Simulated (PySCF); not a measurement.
**How the numerical set-up moves the result for Si²⁺**

The method stays; parts of the set-up, such as the basis or the Hamiltonian, are changed.

Program: PySCF 2.14.0. Level of theory: each script names its method and basis. These are calculated values, not measurements.

2 further runs of the same task are left out: 2 that didn't finish.

## (1) The atom

Si²⁺: 1 atom, charge 2, spin multiplicity 1.

## (2) The base run

input.py

```python
from pyscf import gto, dft
from pyscf.prop.polarizability import rhf as pol

mol = gto.M(
    atom='Si 0 0 0',
    basis='sto-3g',
    charge=2,
    spin=0,
    symmetry=True,
    verbose=4,
)
mf = dft.RKS(mol, xc='m06')
mf = mf.density_fit(auxbasis='def2-universal-jkfit')
mf.kernel()
print('polarizability (a.u.)')
print(pol.Polarizability(mf).polarizability().round(4))
mf.dip_moment()
print('orbital energies (hartree):', mf.mo_energy[..., max(0, mol.nelec[1]-3):mol.nelec[0]+3].round(4))
```

Launch:

```bash
OMP_NUM_THREADS=1 python input.py
```

The log of this run is left out.

It gives: E(SCF) = -285.171972 Eh, 4 cycles, α(xx, yy, zz) = 11.4, 11.4, 11.4 bohr³.

## (3) Spin-free X2C on

Run 1 changes spin-free X2C: off → on.

input.py, as its differences from that of step 2:

```diff
@@ -12,2 +12,3 @@
 mf = dft.RKS(mol, xc='m06')
+mf = mf.sfx2c1e()
 mf = mf.density_fit(auxbasis='def2-universal-jkfit')
```

Launch:

```bash
OMP_NUM_THREADS=1 python input.py
```

Log:

```text
PySCF version 2.14.0

[INPUT] verbose = 4
[INPUT] num. atoms = 1
[INPUT] num. electrons = 12
[INPUT] charge = 2
[INPUT] spin (= nelec alpha-beta = 2S) = 0
[INPUT] symmetry True subgroup None
[INPUT] Mole.unit = angstrom
[INPUT] Symbol           X                Y                Z      unit          X                Y                Z       unit  Magmom
[INPUT]  1 Si     0.000000000000   0.000000000000   0.000000000000 AA    0.000000000000   0.000000000000   0.000000000000 Bohr   0.0

nuclear repulsion = 0
point group symmetry = SO3
symmetry origin: [0. 0. 0.]
symmetry axis x: [1. 0. 0.]
symmetry axis y: [0. 1. 0.]
symmetry axis z: [0. 0. 1.]
num. orbitals of irrep s+0 = 3
num. orbitals of irrep p-1 = 2
num. orbitals of irrep p+0 = 2
num. orbitals of irrep p+1 = 2
number of shells = 5
number of NR pGTOs = 27
number of NR cGTOs = 9
basis = sto-3g
ecp = {}

******** <class 'pyscf.df.df_jk.DFsfX2C1eSymAdaptedRKS'> ********
method = DFsfX2C1eSymAdaptedRKS
initial guess = minao
damping factor = 0
level_shift factor = 0
DIIS = <class 'pyscf.scf.diis.CDIIS'>
diis_start_cycle = 1
diis_space = 8
diis_damp = 0
SCF conv_tol = 1e-09
SCF conv_tol_grad = None
SCF max_cycles = 50
direct_scf = False
XC library pyscf.dft.libxc version 7.0.0
    S. Lehtola, C. Steigemann, M. J.T. Oliveira, and M. A.L. Marques.,  SoftwareX 7, 1–5 (2018)
XC functionals = m06
    Y. Zhao and D. G. Truhlar.,  Theor. Chem. Acc. 120, 215 (2008)
    Y. Zhao and D. G. Truhlar.,  Theor. Chem. Acc. 120, 215 (2008)
radial grids:
    Treutler-Ahlrichs [JCP 102, 346 (1995); DOI:10.1063/1.469408] (M4) radial grids

becke partition: Becke, JCP 88, 2547 (1988); DOI:10.1063/1.454033
pruning grids: <function nwchem_prune>
grids dens level: 3
symmetrized grids: True
atomic radii adjust function: <function treutler_atomic_radii_adjust>
small_rho_cutoff = 0

******** <class 'pyscf.x2c.sfx2c1e.SpinFreeX2CHelper'> ********
approx = 1e
xuncontract = 1
Freeze 0 electrons in irreps []
    12 free electrons in irreps s+0 p-1 p+0 p+1
Set gradient conv threshold to 3.16228e-05
Initial guess from minao.
tot grids = 19184
******** <class 'pyscf.df.df.DF'> ********
auxbasis = def2-universal-jkfit
init E= -286.103262366837
HOMO (s+0) = -0.396291290298175  LUMO (p-1) = -0.0171658780714047  gap/eV = 10.31653
cycle= 1 E= -285.632585608187  delta_E= 0.471  |g|= 0.161  |ddm|= 1.28
HOMO (s+0) = -1.10628988460253  LUMO (p-1) = -0.713302874423794  gap/eV = 10.69372
cycle= 2 E= -285.63578553614  delta_E= -0.0032  |g|= 0.0121  |ddm|= 0.0675
HOMO (s+0) = -1.10279648595514  LUMO (p-1) = -0.709719905889401  gap/eV = 10.69616
cycle= 3 E= -285.635803968942  delta_E= -1.84e-05  |g|= 3.88e-05  |ddm|= 0.00475
HOMO (s+0) = -1.10279404293662  LUMO (p-1) = -0.709716940075154  gap/eV = 10.69617
cycle= 4 E= -285.635803969078  delta_E= -1.36e-10  |g|= 2.08e-05  |ddm|= 7.1e-06
HOMO (s+0) = -1.10279077502037  LUMO (p-1) = -0.709713058036688  gap/eV = 10.69619
Extra cycle  E= -285.635803969132  delta_E= -5.43e-11  |g|= 1.51e-06  |ddm|= 8.8e-06
converged SCF energy = -285.635803969132
polarizability (a.u.)
Isotropic polarizability 11.3480871238
Polarizability anisotropy 1.53431509519e-10
[[11.3481 -0.      0.    ]
 [-0.     11.3481  0.    ]
 [ 0.      0.     11.3481]]
Dipole moment(X, Y, Z, Debye):  0.00000,  0.00000, -0.00000
orbital energies (hartree): [-4.3992 -4.3992 -1.1028 -0.7097 -0.7097 -0.7097]
```

It took 0.63 s on 1 thread of Intel Xeon 6975P-C, shared host; peak memory 0.13 GiB.

Outcome: E(SCF) = -285.635804 Eh (-12.6215 eV from the base), 4 cycles, α(xx, yy, zz) = 11.3, 11.3, 11.3 bohr³.

## (4) Integration grid 4

Run 2 changes integration grid: default → 4.

input.py, as its differences from that of step 2:

```diff
@@ -13,2 +13,3 @@
 mf = mf.density_fit(auxbasis='def2-universal-jkfit')
+mf.grids.level = 4
 mf.kernel()
```

Launch:

```bash
OMP_NUM_THREADS=1 python input.py
```

Log:

```text
[... 28 set-up lines left out, the same as in an earlier log ...]
******** <class 'pyscf.df.df_jk.DFSymAdaptedRKS'> ********
method = DFSymAdaptedRKS
[... 21 set-up lines left out, the same as in an earlier log ...]
grids dens level: 4
[... 7 set-up lines left out, the same as in an earlier log ...]
tot grids = 28920
[... 2 set-up lines left out, the same as in an earlier log ...]
init E= -285.638012398678
HOMO (s+0) = -0.392687169575469  LUMO (p+0) = -0.0161212359666575  gap/eV = 10.24688
cycle= 1 E= -285.168689591342  delta_E= 0.469  |g|= 0.163  |ddm|= 1.28
HOMO (s+0) = -1.10314890889991  LUMO (p-1) = -0.712598441658785  gap/eV = 10.62742
cycle= 2 E= -285.171968854267  delta_E= -0.00328  |g|= 0.0124  |ddm|= 0.0684
HOMO (s+0) = -1.09958136879955  LUMO (p+0) = -0.708950546185721  gap/eV = 10.62961
cycle= 3 E= -285.171988262116  delta_E= -1.94e-05  |g|= 4.04e-05  |ddm|= 0.00488
HOMO (s+0) = -1.09957881996852  LUMO (p+1) = -0.708947468791856  gap/eV = 10.62962
cycle= 4 E= -285.171988262262  delta_E= -1.47e-10  |g|= 2.17e-05  |ddm|= 7.38e-06
HOMO (s+0) = -1.09957540212782  LUMO (p-1) = -0.708943430015386  gap/eV = 10.62964
Extra cycle  E= -285.171988262321  delta_E= -5.91e-11  |g|= 1.59e-06  |ddm|= 9.18e-06
converged SCF energy = -285.171988262321
polarizability (a.u.)
Isotropic polarizability 11.3985450464
Polarizability anisotropy 1.60502466401e-13
[[11.3985 -0.      0.    ]
 [-0.     11.3985  0.    ]
 [ 0.      0.     11.3985]]

WARN: System has nonzero charge 2; the dipole moment is origin-dependent.
Location of origin: [0. 0. 0.]

Dipole moment(X, Y, Z, Debye):  0.00000,  0.00000,  0.00000
orbital energies (hartree): [-4.3931 -4.3931 -1.0996 -0.7089 -0.7089 -0.7089]
```

Wall time 0.71 s (1 thread of Intel Xeon 6975P-C, shared host); peak memory 0.13 GiB.

This run: E(SCF) = -285.171988 Eh (-0.0005 eV from the base), 4 cycles, α(xx, yy, zz) = 11.4, 11.4, 11.4 bohr³.

## (5) Integration grid 6

Run 3 changes integration grid: default → 6.

input.py, as its differences from that of step 2:

```diff
@@ -13,2 +13,3 @@
 mf = mf.density_fit(auxbasis='def2-universal-jkfit')
+mf.grids.level = 6
 mf.kernel()
```

Launch:

```bash
OMP_NUM_THREADS=1 python input.py
```

Log:

```text
[... 51 set-up lines left out, the same as in an earlier log ...]
grids dens level: 6
[... 7 set-up lines left out, the same as in an earlier log ...]
tot grids = 62368
[... 2 set-up lines left out, the same as in an earlier log ...]
init E= -285.638011147438
HOMO (s+0) = -0.392687631560725  LUMO (p+0) = -0.0161219259863551  gap/eV = 10.24687
cycle= 1 E= -285.16868773744  delta_E= 0.469  |g|= 0.163  |ddm|= 1.28
HOMO (s+0) = -1.10314904183758  LUMO (p+1) = -0.712598977516654  gap/eV = 10.62741
cycle= 2 E= -285.171966924339  delta_E= -0.00328  |g|= 0.0124  |ddm|= 0.0684
HOMO (s+0) = -1.0995815945188  LUMO (p+1) = -0.70895121620639  gap/eV = 10.62959
cycle= 3 E= -285.171986331507  delta_E= -1.94e-05  |g|= 4.04e-05  |ddm|= 0.00488
HOMO (s+0) = -1.0995790457258  LUMO (p+1) = -0.708948138652913  gap/eV = 10.62961
cycle= 4 E= -285.171986331653  delta_E= -1.47e-10  |g|= 2.17e-05  |ddm|= 7.38e-06
HOMO (s+0) = -1.09957562797507  LUMO (p+0) = -0.708944099745004  gap/eV = 10.62963
Extra cycle  E= -285.171986331712  delta_E= -5.9e-11  |g|= 1.59e-06  |ddm|= 9.18e-06
converged SCF energy = -285.171986331712
polarizability (a.u.)
Isotropic polarizability 11.3990190476
Polarizability anisotropy 5.54098063805e-14
[[11.399 -0.    -0.   ]
 [-0.    11.399 -0.   ]
 [-0.    -0.    11.399]]

WARN: System has nonzero charge 2; the dipole moment is origin-dependent.
Location of origin: [0. 0. 0.]

Dipole moment(X, Y, Z, Debye):  0.00000,  0.00000,  0.00000
orbital energies (hartree): [-4.3931 -4.3931 -1.0996 -0.7089 -0.7089 -0.7089]
```

Run time: 1 s. Hardware: 1 thread of Intel Xeon 6975P-C, shared host; peak memory 0.17 GiB.

Outcome: E(SCF) = -285.171986 Eh (-0.0004 eV from the base), 4 cycles, α(xx, yy, zz) = 11.4, 11.4, 11.4 bohr³.

## (6) Cc-pcvdz

Run 4 changes basis set: sto-3g → cc-pcvdz.

input.py, as its differences from that of step 2:

```diff
@@ -5,3 +5,3 @@
     atom='Si 0 0 0',
-    basis='sto-3g',
+    basis='cc-pcvdz',
     charge=2,
```

Launch:

```bash
OMP_NUM_THREADS=1 python input.py
```

Log:

```text
[... 18 set-up lines left out, the same as in an earlier log ...]
num. orbitals of irrep s+0 = 5
num. orbitals of irrep p-1 = 4
num. orbitals of irrep p+0 = 4
num. orbitals of irrep p+1 = 4
num. orbitals of irrep d-2 = 2
num. orbitals of irrep d-1 = 2
num. orbitals of irrep d+0 = 2
num. orbitals of irrep d+1 = 2
num. orbitals of irrep d+2 = 2
number of shells = 8
number of NR pGTOs = 50
number of NR cGTOs = 27
basis = cc-pcvdz
[... 30 set-up lines left out, the same as in an earlier log ...]
    12 free electrons in irreps s+0 p-1 p+0 p+1 d-2 d-1 d+0 d+1 d+2
[... 5 set-up lines left out, the same as in an earlier log ...]
init E= -289.268027164747
HOMO (s+0) = -0.421373356518288  LUMO (p+1) = -0.117109886265361  gap/eV = 8.27943
cycle= 1 E= -288.425099930472  delta_E= 0.843  |g|= 0.326  |ddm|= 0.726
HOMO (s+0) = -1.13206444046081  LUMO (p+1) = -0.753635433261891  gap/eV = 10.29758
cycle= 2 E= -288.465926796879  delta_E= -0.0408  |g|= 0.132  |ddm|= 1.06
HOMO (s+0) = -1.09856001779186  LUMO (p+0) = -0.721499014256544  gap/eV = 10.26035
cycle= 3 E= -288.466757016922  delta_E= -0.00083  |g|= 0.0122  |ddm|= 0.0495
HOMO (s+0) = -1.08966245963717  LUMO (p-1) = -0.712811119901498  gap/eV = 10.25465
cycle= 4 E= -288.466762952233  delta_E= -5.94e-06  |g|= 0.00101  |ddm|= 0.00537
HOMO (s+0) = -1.08962523008254  LUMO (p+0) = -0.712745972327982  gap/eV = 10.25541
cycle= 5 E= -288.466762994133  delta_E= -4.19e-08  |g|= 1.28e-05  |ddm|= 0.000608
HOMO (s+0) = -1.08963008467551  LUMO (p+0) = -0.712751394337882  gap/eV = 10.25539
cycle= 6 E= -288.466762994144  delta_E= -1.11e-11  |g|= 3.66e-07  |ddm|= 1.66e-05
HOMO (s+0) = -1.08963007459909  LUMO (p+0) = -0.712751306048092  gap/eV = 10.25539
Extra cycle  E= -288.466762994145  delta_E= -2.27e-13  |g|= 1.09e-07  |ddm|= 1.49e-06
converged SCF energy = -288.466762994145
polarizability (a.u.)
Isotropic polarizability 11.5308396763
Polarizability anisotropy 1.84604417893e-14
[[11.5308 -0.     -0.    ]
 [-0.     11.5308 -0.    ]
 [-0.     -0.     11.5308]]

WARN: System has nonzero charge 2; the dipole moment is origin-dependent.
Location of origin: [0. 0. 0.]

Dipole moment(X, Y, Z, Debye):  0.00000,  0.00000,  0.00000
orbital energies (hartree): [-4.5121 -4.5121 -1.0896 -0.7128 -0.7128 -0.7128]
```

Wall time 1.1 s (1 thread of Intel Xeon 6975P-C, shared host).

This run: E(SCF) = -288.466763 Eh (-89.6558 eV from the base), 6 cycles, α(xx, yy, zz) = 11.5, 11.5, 11.5 bohr³.

## (7) Cc-pvtz-dk (X2C on)

Run 5 changes basis set: sto-3g → cc-pvtz-dk; spin-free X2C: off → on.

input.py, as its differences from that of step 2:

```diff
@@ -5,3 +5,3 @@
     atom='Si 0 0 0',
-    basis='sto-3g',
+    basis='cc-pvtz-dk',
     charge=2,
@@ -12,2 +12,3 @@
 mf = dft.RKS(mol, xc='m06')
+mf = mf.sfx2c1e()
 mf = mf.density_fit(auxbasis='def2-universal-jkfit')
```

Launch:

```bash
OMP_NUM_THREADS=1 python input.py
```

Log:

```text
[... 27 set-up lines left out, the same as in an earlier log ...]
num. orbitals of irrep f-3 = 1
num. orbitals of irrep f-2 = 1
num. orbitals of irrep f-1 = 1
num. orbitals of irrep f+0 = 1
num. orbitals of irrep f+1 = 1
num. orbitals of irrep f+2 = 1
num. orbitals of irrep f+3 = 1
number of shells = 9
number of NR pGTOs = 59
number of NR cGTOs = 34
basis = cc-pvtz-dk
[... 34 set-up lines left out, the same as in an earlier log ...]
    12 free electrons in irreps s+0 p-1 p+0 p+1 d-2 d-1 d+0 d+1 d+2 f-3 f-2 f-1 f+0 f+1 f+2 f+3
[... 5 set-up lines left out, the same as in an earlier log ...]
init E= -289.885281636225
HOMO (s+0) = -0.424498484511517  LUMO (p+1) = -0.1166834197536  gap/eV = 8.37607
cycle= 1 E= -289.038689657681  delta_E= 0.847  |g|= 0.31  |ddm|= 0.697
HOMO (s+0) = -1.13657012272498  LUMO (p+1) = -0.755343754071076  gap/eV = 10.37370
cycle= 2 E= -289.079321543761  delta_E= -0.0406  |g|= 0.125  |ddm|= 0.708
HOMO (s+0) = -1.09963871085427  LUMO (p+1) = -0.720004798308129  gap/eV = 10.33036
cycle= 3 E= -289.080499302957  delta_E= -0.00118  |g|= 0.00656  |ddm|= 0.0655
HOMO (s+0) = -1.09156694209191  LUMO (p+1) = -0.711920350599275  gap/eV = 10.33071
cycle= 4 E= -289.080503113373  delta_E= -3.81e-06  |g|= 0.00014  |ddm|= 0.00996
HOMO (s+0) = -1.0915757809646  LUMO (p+1) = -0.711915387787533  gap/eV = 10.33109
cycle= 5 E= -289.08050311843  delta_E= -5.06e-09  |g|= 4.55e-06  |ddm|= 0.000249
HOMO (s+0) = -1.09157636078579  LUMO (p+1) = -0.711916851282198  gap/eV = 10.33106
cycle= 6 E= -289.080503118437  delta_E= -7.28e-12  |g|= 3.24e-07  |ddm|= 1.71e-05
HOMO (s+0) = -1.09157638883584  LUMO (p+1) = -0.711916836323222  gap/eV = 10.33106
Extra cycle  E= -289.080503118438  delta_E= -5.68e-14  |g|= 7.35e-08  |ddm|= 9.19e-07
converged SCF energy = -289.080503118438
polarizability (a.u.)
Isotropic polarizability 11.072260197
Polarizability anisotropy 2.01139473412e-10
[[11.0723  0.     -0.    ]
 [ 0.     11.0723  0.    ]
 [-0.      0.     11.0723]]
Dipole moment(X, Y, Z, Debye): -0.00000, -0.00000,  0.00000
orbital energies (hartree): [-4.5165 -4.5165 -1.0916 -0.7119 -0.7119 -0.7119]
```

Run time: 1.2 s. Hardware: 1 thread of Intel Xeon 6975P-C, shared host.

Outcome: E(SCF) = -289.080503 Eh, 6 cycles, α(xx, yy, zz) = 11.1, 11.1, 11.1 bohr³.

## (8) Integration grid 0

Run 6 changes integration grid: default → 0.

input.py, as its differences from that of step 2:

```diff
@@ -13,2 +13,3 @@
 mf = mf.density_fit(auxbasis='def2-universal-jkfit')
+mf.grids.level = 0
 mf.kernel()
```

Launch:

```bash
OMP_NUM_THREADS=1 python input.py
```

Log:

```text
[... 51 set-up lines left out, the same as in an earlier log ...]
grids dens level: 0
[... 7 set-up lines left out, the same as in an earlier log ...]
tot grids = 1624
[... 2 set-up lines left out, the same as in an earlier log ...]
init E= -285.794548776337
HOMO (s+0) = -0.390097019387938  LUMO (p+0) = -0.0134621775300841  gap/eV = 10.24876
cycle= 1 E= -285.328712050956  delta_E= 0.466  |g|= 0.159  |ddm|= 1.28
HOMO (s+0) = -1.10682943096342  LUMO (p+1) = -0.710906515095595  gap/eV = 10.77361
cycle= 2 E= -285.331828247088  delta_E= -0.00312  |g|= 0.0121  |ddm|= 0.0664
HOMO (s+0) = -1.1034885403861  LUMO (p+0) = -0.707240550156502  gap/eV = 10.78246
cycle= 3 E= -285.331846673008  delta_E= -1.84e-05  |g|= 3.6e-05  |ddm|= 0.00474
HOMO (s+0) = -1.10348659432526  LUMO (p+1) = -0.707238156857911  gap/eV = 10.78247
cycle= 4 E= -285.331846673124  delta_E= -1.16e-10  |g|= 1.93e-05  |ddm|= 6.54e-06
HOMO (s+0) = -1.10348394189619  LUMO (p+0) = -0.707234948686683  gap/eV = 10.78248
Extra cycle  E= -285.331846673171  delta_E= -4.66e-11  |g|= 1.43e-06  |ddm|= 8.13e-06
converged SCF energy = -285.331846673171
polarizability (a.u.)
Isotropic polarizability 10.6822200135
Polarizability anisotropy 2.74658316176e-13
[[10.6822  0.      0.    ]
 [ 0.     10.6822  0.    ]
 [ 0.      0.     10.6822]]

WARN: System has nonzero charge 2; the dipole moment is origin-dependent.
Location of origin: [0. 0. 0.]

Dipole moment(X, Y, Z, Debye):  0.00000,  0.00000,  0.00000
orbital energies (hartree): [-4.419  -4.419  -1.1035 -0.7072 -0.7072 -0.7072]
```

Wall time 0.46 s (1 thread of Intel Xeon 6975P-C, shared host).

The integration grid (0) was meant as a poor choice, so the numbers below may not describe Si²⁺ as the base run means it. Outcome: E(SCF) = -285.331847 Eh (-4.3504 eV from the base), 4 cycles, α(xx, yy, zz) = 10.7, 10.7, 10.7 bohr³.

## (9) All runs together

```tsv
run	E(SCF) (hartree)	from base (eV)	cycles	gap (eV)	functions
base	-285.171972	0	4	10.63	9
spin-free X2C on	-285.635804	-12.6215	4	10.70	9
integration grid 4	-285.171988	-0.0005	4	10.63	9
integration grid 6	-285.171986	-0.0004	4	10.63	9
cc-pcvdz	-288.466763	-89.6558	6	10.25	27
cc-pvtz-dk (X2C on)	-289.080503	not comparable	6	10.33	34
integration grid 0 (poor choice)	-285.331847	-4.3504	4	10.78	9
```

Wall time on 1 thread of Intel Xeon 6975P-C, shared host, start-up included: base 0.62 s; spin-free X2C on 0.63 s; integration grid 4 0.71 s; integration grid 6 1 s; cc-pcvdz 1.1 s; cc-pvtz-dk (X2C on) 1.2 s; integration grid 0 (poor choice) 0.46 s.

What this shows: The largest comparable shift of the SCF energy, -89.656 eV, comes with the run “cc-pcvdz”. Scalar relativity lowers the total energy by 12.62 eV, nearly all of it in the inner shells; a basis contracted without relativity catches only part of it. cc-pcvdz (27 functions) gives an energy 89.66 eV lower than sto-3g (9). Rows marked «poor choice» come from settings spoiled on purpose.
